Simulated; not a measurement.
**Sr: a listed cell, distorted in several ways**

How do energy, forces, pressure and gap of Sr change under moves of single atoms, further strains and shifts, distortions that keep the symmetry? Each case is one self-consistent run.

Method: DFT PBEsol, scalar-relativistic, plane waves, PAW.

## 1. The starting structure

Symmetry: P-62m, No. 189, hexagonal system. Conventional cell: a = 7.066 Å, b = 7.066 Å, c = 3.817 Å, α = 90.00°, β = 90.00°, γ = 120.00°. Sr (site symmetry m2m) is surrounded by 8 Sr at 3.82 to 4.09 Å.

Coordinates:

```cif
data_structure
_symmetry_space_group_name_H-M 'P-62m'
_symmetry_Int_Tables_number 189
_cell_length_a 7.0660
_cell_length_b 7.0660
_cell_length_c 3.8166
_cell_angle_alpha 90.000
_cell_angle_beta 90.000
_cell_angle_gamma 120.000
_cell_volume 165.03
loop_
_atom_site_label
_atom_site_type_symbol
_atom_site_symmetry_multiplicity
_atom_site_Wyckoff_symbol
_atom_site_fract_x
_atom_site_fract_y
_atom_site_fract_z
_atom_site_occupancy
Sr1 Sr 3 f 0.00000 0.66578 0.00000 1
```

The structure comes from the Materials Project (structure only).

## 2. A single atom displaced

The change: atom 1 (Sr) moved by 0.04 Å.

File input.yaml:

```yaml
crystal:
  lattice:
    - [7.0659524677, 0.0, 0.0]
    - [-3.5329762338, 6.1192943389, 0.0]
    - [0.0, 0.0, 3.816632605]
  atoms:
    - { symbol: Sr, position: [0.0036768945, 0.6731370791, 0.0] }
    - { symbol: Sr, position: [0.33421671, 0.33421671, 0.0] }
    - { symbol: Sr, position: [0.66578329, 0.0, 0.0] }
basis:
  ecutwfc: 420
kpoints:
  mp_grid: { grid: [6, 6, 10] }
hamiltonian:
  xc: pbesol
scf:
  occupations: { method: gaussian, width: 0.1 }
output:
  forces: true
  stress: true
  eigenvalues: true
```

The run is started by

```console
$ dft run input.yaml --threads 1 --pin off --max-ram 1331MiB --backend cpu --events-out ev --progress --plain --runs-dir out
```

What it wrote (excerpt; [...] marks lines left out):

```text
Warning: RAYON_NUM_THREADS=1 ignored (pool sized by the plan → 1); use --threads N
[...]
Pseudopotentials: kind: paw
Pseudopotential: Sr, paw, valence charge 10, recommended cutoff 420 eV (normal), Sr.paw
Functional definition: PBEsol
[...]
Crystal: 3 atoms, lattice volume = 165.026 Å³
Basis set: ecut = 420 eV, 3271 PW (Γ), exchange–correlation on 96×96×54 points (8 copies of the dense FFT grid, shifted against one another)
Bands: 19, of which v1, the nominal top of the filled ones, is band 15 counted from 1 (14 counted from 0)
Symmetry: 2 space group operations
Space group: Pm (ITA 6), of the structure as read, at distance tolerance 5.5e-5 Å
k-points: 120 of 360 (time reversal used)
[...]
SCF iter   1: F=—  HF=-10475.969299 eV  |F-HF|=—  |Δ(HF+E_count)|=         —  Δρ=1.63e-3  dr2=4.15e-3  ethr=1.77e-3  ⟨swp⟩=7.3  Hψ=12945  notcnv=0
[...]
SCF iter   6: F=-10475.970029 eV  HF=-10475.970029 eV  |F-HF|=2.19e-9  |Δ(HF+E_count)|=   4.21e-8  Δρ=3.17e-6  dr2=2.42e-8  ethr=3.33e-10  ⟨swp⟩=7.9  Hψ=11521  notcnv=0
[...]
SCF converged after 6 iterations
Free energy (F): -10475.970029 eV
[...]
E sigma→0 (E₀):  -10475.960308 eV
Entropy (-TS):   -0.019443 eV (-6.481 meV/atom)
Fermi energy:    4.895422 eV
[...]
--- Forces (eV/Å), atoms counted from 1 ---
  atom   1  Sr    -0.00734073    -0.05436381     0.00000000
  atom   2  Sr    -0.00685343     0.02196599    -0.00000000
  atom   3  Sr     0.01419395     0.03239768    -0.00000000
[...]
--- Stress (GPa, compression-positive) ---
       -0.577363       0.000477       0.000000
        0.000477      -0.574477       0.000000
        0.000000       0.000000      -0.448800
  P = ⅓ Tr σ = -0.5335 GPa (-5.335 kbar)
--- Band table (eV; the first three rows and the last of 120) ---
  k-point 0: bands = ["-31.7079", "-31.6883", "-31.6882", "-13.7655", "-13.7638", "-13.7570", "-13.7553", "-13.5928", "-13.5927", "-13.5640", "-13.5353", "-13.5352", "1.3503", "5.0099", "5.0100", "5.0108", "5.0114", "5.1496", "5.1500"]
[...]
```

Run time: 52 s. Hardware: 1 thread of an x86-64 CPU, shared host; peak memory 0.57 GiB.

## 3. A change within the space group

Against the listed cell: strain xx, yy, zz, yz, xz, xy = +2.8, +2.8, -0.2, +0.0, +0.0, +0.0 %; atoms moved by 0.03 Å root mean square, at most 0.03 Å.

File input.yaml:

```yaml
crystal:
  lattice:
    - [7.2647883701, 0.0, 0.0]
    - [-3.632394185, 6.2914912816, 0.0]
    - [0.0, 0.0, 3.8095336684]
  atoms:
    - { symbol: Sr, position: [0.0, 0.6700290021, 0.0] }
    - { symbol: Sr, position: [0.3299709979, 0.3299709979, 0.0] }
    - { symbol: Sr, position: [0.6700290021, 0.0, 0.0] }
basis:
  ecutwfc: 420
kpoints:
  mp_grid: { grid: [9, 9, 12] }
hamiltonian:
  xc: pbesol
scf:
  occupations: { method: gaussian, width: 0.1 }
output:
  forces: true
  stress: true
  eigenvalues: true
  write_density: true
  write_potential: true
  elf: true
  volumetric_format: npy
```

The run is started by

```console
$ dft run input.yaml --threads 1 --pin off --max-ram 1331MiB --backend cpu --events-out ev --progress --plain --runs-dir out
```

What it wrote (excerpt; [...] marks lines left out):

```text
Warning: RAYON_NUM_THREADS=1 ignored (pool sized by the plan → 1); use --threads N
[...]
[... 3 set-up lines as earlier in the session ...]
[...]
Crystal: 3 atoms, lattice volume = 174.120 Å³
Basis set: ecut = 420 eV, 3373 PW (Γ), exchange–correlation on 100×100×54 points (8 copies of the dense FFT grid, shifted against one another)
Bands: 19, of which v1, the nominal top of the filled ones, is band 15 counted from 1 (14 counted from 0)
Symmetry: 12 space group operations
Space group: P-62m (ITA 189), of the structure as read, at distance tolerance 5.6e-5 Å
k-points: 84 of 972 (time reversal used)
[...]
SCF iter   1: F=—  HF=-10475.908131 eV  |F-HF|=—  |Δ(HF+E_count)|=         —  Δρ=1.55e-3  dr2=4.38e-3  ethr=1.77e-3  ⟨swp⟩=9.6  Hψ=21761  notcnv=0
[...]
SCF iter   6: F=-10475.909063 eV  HF=-10475.909063 eV  |F-HF|=3.45e-9  |Δ(HF+E_count)|=   7.29e-8  Δρ=3.39e-6  dr2=3.19e-8  ethr=3.33e-10  ⟨swp⟩=16.3  Hψ=16825  notcnv=0
[...]
SCF converged after 6 iterations
Free energy (F): -10475.909063 eV
[...]
E sigma→0 (E₀):  -10475.899179 eV
Entropy (-TS):   -0.019768 eV (-6.589 meV/atom)
Fermi energy:    4.528535 eV
[...]
--- Forces (eV/Å), atoms counted from 1 ---
  atom   1  Sr     0.02200360    -0.03811135     0.00000000
  atom   2  Sr     0.02200360     0.03811135     0.00000000
  atom   3  Sr    -0.04400720     0.00000000     0.00000000
[...]
--- Stress (GPa, compression-positive) ---
       -1.422376       0.000000       0.000000
        0.000000      -1.422376       0.000000
        0.000000       0.000000      -0.044524
  P = ⅓ Tr σ = -0.9631 GPa (-9.631 kbar)
--- Band table (eV; the first three rows and the last of 84) ---
  k-point 0: bands = ["-32.1686", "-32.1552", "-32.1552", "-14.2026", "-14.1967", "-14.1967", "-14.1905", "-14.0700", "-14.0700", "-14.0205", "-14.0000", "-14.0000", "1.0727", "4.5907", "4.5907", "4.5981", "4.6070", "4.6170", "4.6170", "5.3210", "6.7989", "6.7989", "8.3311"]
[...]
```

It took 82 s on 1 thread of an x86-64 CPU, shared host; peak memory 0.55 GiB.

Density in a lattice plane of the grid's cell (edges 7.26 and 7.26 Å, at 0.000 of the third edge), which holds Sr.

Ten even steps from '0' (0.04 e/Å³) to '9' (2.68 e/Å³):
```
000000000000149999410000
000000000000136763100000
001000000000012210000000
244210000000000000000001
898410000000000000000015
789410000000000000000169
597200000000000000000498
962000000000000000001599
310000000000000000001355
000000000111000000000111
000000013553100000000000
000000269984100000000000
000002796883000000000000
000015977951000000000000
000015898410000000000000
000012442100000000000000
000000100000000012210000
000000000000000267741000
000000000000003899951000
000000000000028948830000
```
Columns run along the first of these edges and rows up along the second, over one cell in 24 and 20 even steps from the bottom left corner. Atoms in the plane (fractional): Sr at (1.00, 0.67), Sr at (0.33, 0.33), Sr at (0.67, 0.00).

ELF in the same plane.

Ten even steps from ' ' (0.01) to '@' (0.85):
```
--::........::----::    **@@@@++++@@@@++..  ::--
            ..::::..  ..**@@@@@@@@@@++..  ::::..
::==++==::    ..::..  ..==##%%%%**--    ....    
%%@@@@@@**..  ..::..    ..::::..    ..::..  ..++
@@%%@@@@##..  ..--::..          ..::::..  ::##@@
..--@@@@++..  ::==--::::....::::----::  ..##@@##
  **@@%%::  ..--==--::::::::--====--..  ++@@@@::
%%@@%%--  ..----::..      ..::----::  ..##@@@@##
@@**::  ..::::..    ....      ::::..  ..**@@@@@@
--..  ..::..  ..--++**++--    ..::..  ..--++**++
  ..::::..  ::##@@@@@@@@**..  ..::..      ....  
::----..  --%%@@%%##@@@@**..  ::----....      ..
==--..  ::%%@@++  --@@@@==  ..--====--::::::::--
==::  ..**@@%%::::%%@@##..  ::==----::....::::--
--..  ::##@@@@%%@@@@##..  ..--::..          ..::
::..  ..**@@@@@@%%++..  ..::..    ..::::..    ..
::..    ::==++==::    ..::..  ::++%%%%%%++..  ..
::::..            ..::::    ==%%@@@@@@@@##::  ..
----::........::----::    ==@@@@**==%%@@##..  ::
====--::::::--====--..  --@@@@==  ::@@@@==  ..--
```
Columns run along the first of these edges and rows up along the second, over one cell in 24 and 20 even steps from the bottom left corner. Atoms in the plane (fractional): Sr at (1.00, 0.67), Sr at (0.33, 0.33), Sr at (0.67, 0.00).

Both are smooth fields of the valence electrons: close to the nuclei they are not physical.

Outside the cores ELF peaks at 0.60 between the atoms, 2.9 Å from Sr.

## 4. A change within the space group

Against the listed cell: strain xx, yy, zz, yz, xz, xy = -0.1, -0.1, +1.4, +0.0, +0.0, +0.0 %; atoms moved by 0.25 Å root mean square, at most 0.25 Å.

File input.yaml:

```yaml
crystal:
  lattice:
    - [7.0600170676, 0.0, 0.0]
    - [-3.5300085338, 6.1141541317, 0.0]
    - [0.0, 0.0, 3.8706761227]
  atoms:
    - { symbol: Sr, position: [0.0, 0.7011642243, 0.0] }
    - { symbol: Sr, position: [0.2988357757, 0.2988357757, 0.0] }
    - { symbol: Sr, position: [0.7011642243, 0.0, 0.0] }
basis:
  ecutwfc: 420
kpoints:
  mp_grid: { grid: [9, 9, 12] }
hamiltonian:
  xc: pbesol
scf:
  occupations: { method: gaussian, width: 0.1 }
output:
  forces: true
  stress: true
  eigenvalues: true
```

The run is started by

```console
$ dft run input.yaml --threads 1 --pin off --max-ram 1331MiB --backend cpu --events-out ev --progress --plain --runs-dir out
```

What it wrote (excerpt; [...] marks lines left out):

```text
Warning: RAYON_NUM_THREADS=1 ignored (pool sized by the plan → 1); use --threads N
[...]
[... 3 set-up lines as earlier in the session ...]
[...]
Crystal: 3 atoms, lattice volume = 167.082 Å³
Basis set: ecut = 420 eV, 3307 PW (Γ), exchange–correlation on 96×96×54 points (8 copies of the dense FFT grid, shifted against one another)
Bands: 19, of which v1, the nominal top of the filled ones, is band 15 counted from 1 (14 counted from 0)
[... 1 set-up line as earlier in the session ...]
Space group: P-62m (ITA 189), of the structure as read, at distance tolerance 5.5e-5 Å
k-points: 84 of 972 (time reversal used)
[...]
SCF iter   1: F=—  HF=-10475.701575 eV  |F-HF|=—  |Δ(HF+E_count)|=         —  Δρ=1.79e-3  dr2=7.35e-3  ethr=1.77e-3  ⟨swp⟩=8.0  Hψ=9344  notcnv=0
[...]
SCF iter   7: F=-10475.701894 eV  HF=-10475.701894 eV  |F-HF|=1.23e-9  |Δ(HF+E_count)|=   2.81e-8  Δρ=1.27e-6  dr2=4.86e-9  ethr=3.33e-10  ⟨swp⟩=7.6  Hψ=7896  notcnv=0
[...]
SCF converged after 7 iterations
Free energy (F): -10475.701894 eV
[...]
E sigma→0 (E₀):  -10475.693035 eV
Entropy (-TS):   -0.017718 eV (-5.906 meV/atom)
Fermi energy:    4.813575 eV
[...]
--- Forces (eV/Å), atoms counted from 1 ---
  atom   1  Sr     0.39226064    -0.67941536     0.00000000
  atom   2  Sr     0.39226064     0.67941536     0.00000000
  atom   3  Sr    -0.78452128     0.00000000     0.00000000
[...]
--- Stress (GPa, compression-positive) ---
        0.345503      -0.000000       0.000000
       -0.000000       0.345503       0.000000
        0.000000       0.000000      -1.134661
  P = ⅓ Tr σ = -0.1479 GPa (-1.479 kbar)
--- Band table (eV; the first three rows and the last of 84) ---
  k-point 0: bands = ["-31.8238", "-31.7912", "-31.7912", "-14.0133", "-13.9100", "-13.9100", "-13.7879", "-13.6850", "-13.6709", "-13.6709", "-13.6423", "-13.6423", "1.2926", "4.9003", "4.9003", "4.9057", "5.0414", "5.1867", "5.1867"]
[...]
```

Wall time 48 s (1 thread of an x86-64 CPU, shared host); peak memory 0.51 GiB.

## 5. A distortion of lower symmetry

What differs from the listed cell: strain xx, yy, zz, yz, xz, xy = +3.1, +4.8, +0.9, +0.9, -0.5, -1.4 %; atoms moved by 0.15 Å root mean square, at most 0.19 Å.

File input.yaml:

```yaml
crystal:
  lattice:
    - [7.2868341418, -0.1002658655, -0.0363189957]
    - [-3.7302498575, 6.460950454, 0.0726824104]
    - [-0.0196174916, 0.0340061965, 3.8526997831]
  atoms:
    - { symbol: Sr, position: [0.0, 0.650420635, 0.0399549213] }
    - { symbol: Sr, position: [0.3483423927, 0.3489608788, -0.0199774606] }
    - { symbol: Sr, position: [0.6516576073, 0.0006184861, -0.0199774606] }
basis:
  ecutwfc: 420
kpoints:
  mp_grid: { grid: [6, 6, 10] }
hamiltonian:
  xc: pbesol
scf:
  occupations: { method: gaussian, width: 0.1 }
output:
  forces: true
  stress: true
  eigenvalues: true
```

The run is started by

```console
$ dft run input.yaml --threads 1 --pin off --max-ram 1331MiB --backend cpu --events-out ev --progress --plain --runs-dir out
```

What it wrote:

```text
Warning: 1 symmetry operations that the atoms keep within the bar at which the run's group was sought (crystal.symmetry.tolerance 1.0e-5, or twice it) were not taken beside the 1 unitary ones that the detection took (of a slab, those that keep its plane). If the more symmetric cell is meant, write the vectors of crystal.lattice to more decimals, or, with the positions in fractional coordinates, give it by lengths and angles (which lays the cell in the standard orientation, to which the deck's other Cartesian keys then refer), with the lengths that are meant to be equal typed equal, the angles likewise, and each angle that the symmetry fixes typed at its exact value (of a frozen-density pass: in the run whose state it reads). The detection then takes those 1 too, where the atoms keep them as a group. The lattice (crystal.lattice as typed, or as saved on a frozen-density pass laid at its state's geometry) misses each of them by more than the tolerance, the farthest off changing a squared length by the fraction 1.7e-5. The run does not impose them: its cell is that one, or, where this deck is also told that its lattice was moved onto its group, that cell laid onto the operations that were taken. If the cell is strained on purpose, what lies past the tolerance is rightly left out.
Warning: RAYON_NUM_THREADS=1 ignored (pool sized by the plan → 1); use --threads N
Engine: dft, x86_64-unknown-linux-gnu
[... 3 set-up lines as earlier in the session ...]
  exchange = pbesol_x
  correlation = pbesol_c
Crystal: 3 atoms, lattice volume = 179.926 Å³
Basis set: ecut = 420 eV, 3535 PW (Γ), exchange–correlation on 100×100×54 points (8 copies of the dense FFT grid, shifted against one another)
Bands: 19, of which v1, the nominal top of the filled ones, is band 15 counted from 1 (14 counted from 0)
Symmetry: 1 space group operations
Space group: P1 (ITA 1), of the structure as read, at distance tolerance 5.6e-5 Å
k-points: 184 of 360 (time reversal used)
Non-local potential: Sr, projectors of the file, l = 0: 3, l = 1: 2, l = 2: 2
PAW form: soft (Blöchl's): semilocal exchange-correlation on the pseudo side does not see the compensation charge
PAW frozen core: Sr, regenerated for the run's functional, and the local potential with it (the file was generated under x = pbe(κ = 0.804, μ = 0.2195149727645171), c = pbe(β = 0.06672455060314922))
PAW one-centre angular grid: Sr, 110 points (default); XC on 64 Gauss nodes
Initial density: superposition of atomic densities (neutral atoms: chi_scale 0, normalization atom), corrected by the library's trained network
Initial wavefunctions: pseudopotential atomic-orbital guess
Functional: x = pbesol(κ = 0.804, μ = 0.12345679012345678), c = pbesol(β = 0.046)
SCF iter   1: F=—  HF=-10475.855293 eV  |F-HF|=—  |Δ(HF+E_count)|=         —  Δρ=1.48e-3  dr2=4.28e-3  ethr=1.77e-3  ⟨swp⟩=9.9  Hψ=48693  notcnv=0
automatic band count: the SCF goes on with 23 bands, as 19 were too few: the levels above may hold too much charge
preconditioner: auto → Kerker (q_TF=auto, 2.024 Å⁻¹)  [metal: Δε(μ)=0.010 eV  Ē_g=2.568 eV  σ=0.100 eV  W_gap=0.06  n_scr=32 (ndim 8)  ℏωp=6.8 eV  f_vac=0.000  D(μ)=4.73/eV (n_scr^D=32)]
SCF iter   2: F=—  HF=-10475.856326 eV  |F-HF|=—  |Δ(HF+E_count)|=   1.03e-3  Δρ=8.06e-4  dr2=1.89e-3  ethr=1.43e-5  ⟨swp⟩=2.8  Hψ=8336  notcnv=0  defer=2
SCF iter   3: F=—  HF=-10475.856362 eV  |F-HF|=—  |Δ(HF+E_count)|=   3.61e-5  Δρ=1.83e-4  dr2=1.22e-4  ethr=6.30e-6  ⟨swp⟩=1.4  Hψ=4013  notcnv=0  defer=2
SCF iter   4: F=—  HF=-10475.856346 eV  |F-HF|=—  |Δ(HF+E_count)|=   1.62e-5  Δρ=6.62e-5  dr2=1.29e-5  ethr=4.07e-7  ⟨swp⟩=1.8  Hψ=4220  notcnv=0  defer=2
SCF iter   5: F=—  HF=-10475.856344 eV  |F-HF|=—  |Δ(HF+E_count)|=   2.04e-6  Δρ=1.25e-5  dr2=3.17e-7  ethr=4.31e-8  ⟨swp⟩=2.8  Hψ=6113  notcnv=0  defer=2
```

Wall time 2 min (1 thread of an x86-64 CPU, shared host).

It was stopped at the time limit.

## 6. Summary of results

```
step                             case  energy (meV/atom)  pressure (GPa)  largest force (eV/Å)  gap on the mesh (eV)
   2          a single atom displaced               +0.0            -0.5                  0.05                  0.00
   3  a change within the space group             +20.4*            -1.0                  0.04                  0.00
   4  a change within the space group             +89.1*            -0.1                  0.78                  0.00
   5   a distortion of lower symmetry            timeout
```

Energies are counted from step 2, with the smearing taken to zero; a star marks another k mesh, which can shift energies by itself, so starred rows don't rank against the others. A gap of 0.00 means none on the mesh at this level.

What this shows: Among the distorted cells of the listed formula and level the largest force, 0.78 eV/Å, comes in step 4, shared by 3 atoms. The distorted cells of the listed formula and level show no gap on the mesh.
